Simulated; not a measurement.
**HfO2: energies, forces and stress near the listed structure**

Computed with an electronic-structure code (DFT PBE, scalar-relativistic, plane waves, PAW, unless a step's input says otherwise).

**1. The system as given**

Symmetry: Fm-3m, No. 225, cubic system. The conventional cell has a = 5.115 Å, b = 5.115 Å, c = 5.115 Å, α = 90.00°, β = 90.00°, γ = 90.00°. Around Hf (site symmetry m-3m) lie 8 O at 2.21 Å. Around O (site symmetry -43m) lie 4 Hf at 2.21 Å.

As a file:

```cif
data_structure
_symmetry_space_group_name_H-M 'P 1'
_symmetry_Int_Tables_number 1
_cell_length_a 3.6169
_cell_length_b 3.6169
_cell_length_c 3.6169
_cell_angle_alpha 60.000
_cell_angle_beta 60.000
_cell_angle_gamma 60.000
_cell_volume 33.46
loop_
_atom_site_label
_atom_site_type_symbol
_atom_site_fract_x
_atom_site_fract_y
_atom_site_fract_z
_atom_site_occupancy
Hf1 Hf 0.00000 0.00000 0.00000 1
O1 O 0.25000 0.25000 0.25000 1
O2 O 0.75000 0.75000 0.75000 1
```

The structure comes from the Crystallography Open Database.

**2. One element swapped: O → Te, probe on a coarse mesh**

What differs from the listed cell: Te takes all sites of O, and lengths are scaled by 1.281 as a first guess of the size; strain xx, yy, zz, yz, xz, xy = +2.5, +2.5, +2.5, +0.0, +0.0, +0.0 %.

input.yaml

```yaml
crystal:
  lattice:
    - [0.0, 3.3592298818, 3.3592298818]
    - [3.3592298818, 0.0, 3.3592298818]
    - [3.3592298818, 3.3592298818, 0.0]
  atoms:
    - { symbol: Hf, position: [0.0, 0.0, 0.0] }
    - { symbol: Te, position: [0.25, 0.25, 0.25] }
    - { symbol: Te, position: [0.75, 0.75, 0.75] }
basis:
  ecutwfc: 420
kpoints:
  mp_grid: { grid: [6, 6, 6] }
hamiltonian:
  xc: pbe
scf:
  occupations: { method: gaussian, width: 0.1 }
output:
  forces: true
  stress: true
  eigenvalues: true
```

Started as:

```sh
$ dft run input.yaml --threads 1 --pin off --max-ram 1331MiB --backend cpu --events-out ev --progress --plain --runs-dir out
```

**Question.** How long does this run take on 1 thread of an x86-64 CPU, shared host, and how much memory does it need?

About 6.2 s, with a peak of 0.39 GiB.
